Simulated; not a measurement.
**CuS: the effect of exact exchange**

The system is CuS.

```
CELL_PARAMETERS angstrom
3.62300 0.00000 0.00000
-1.81150 3.13761 0.00000
0.00000 0.00000 5.32036
ATOMIC_POSITIONS crystal
Cu 0.33333 0.66667 0.98421
S 0.66667 0.33333 0.89165
```

Measurements of this composition are mostly on another form, of space group No. 194.

Alike in all runs:

* Program: an electronic-structure code
* Task: single point
* Functional: HSE(alpha, omega)
* Potentials or basis: all-electron PAW datasets made for the crystal
* Cutoff: 340 eV (chosen from the basis error)
* k mesh: 5 × 5 × 3
* Occupations: fermi-dirac, width 0.05 eV
* Spin: no spin polarisation

| exact exchange | pressure (GPa) | largest force (eV/Å) |
| --- | --- | --- |
| 0.05 | 1.4 | 0.16 |
| 0.1 | ? | ? |
| 0.15 | 0.9 | 0.04 |
| 0.2 | 0.8 | 0.03 |
| 0.25 | 0.7 | 0.04 |
| 0.3 | 0.6 | 0.05 |
| 0.4 | 0.4 | 0.06 |
| 0.5 | 0.3 | 0.07 |

Question: What does the run with exact exchange 0.1 give?

Answer: Pressure 1.2 GPa; largest force 0.10 eV/Å.

Worked out: A parabola through the other rows of the pressure, of slope -3.87 GPa per unit of exact exchange there, gives 1.2 GPa, against the run's 1.2. 

Caveats: all runs use coarse meshes; the k mesh is thin for a metal, which can move the energy by tens of meV per atom; the run has no spin polarisation.

Timing: 8 timed runs behind this (HSE(alpha single point; inputs of 2 atoms) needed 3.9 to 6.9 min of wall time each (median 5.7 min), on one thread of Arm Neoverse V2. Launch command: `dft run input.yaml --threads 1 --pin off --max-ram 3072MiB --backend cpu --events-out ev --progress --plain --runs-dir out`. The hosts were shared, and the program was a development build.
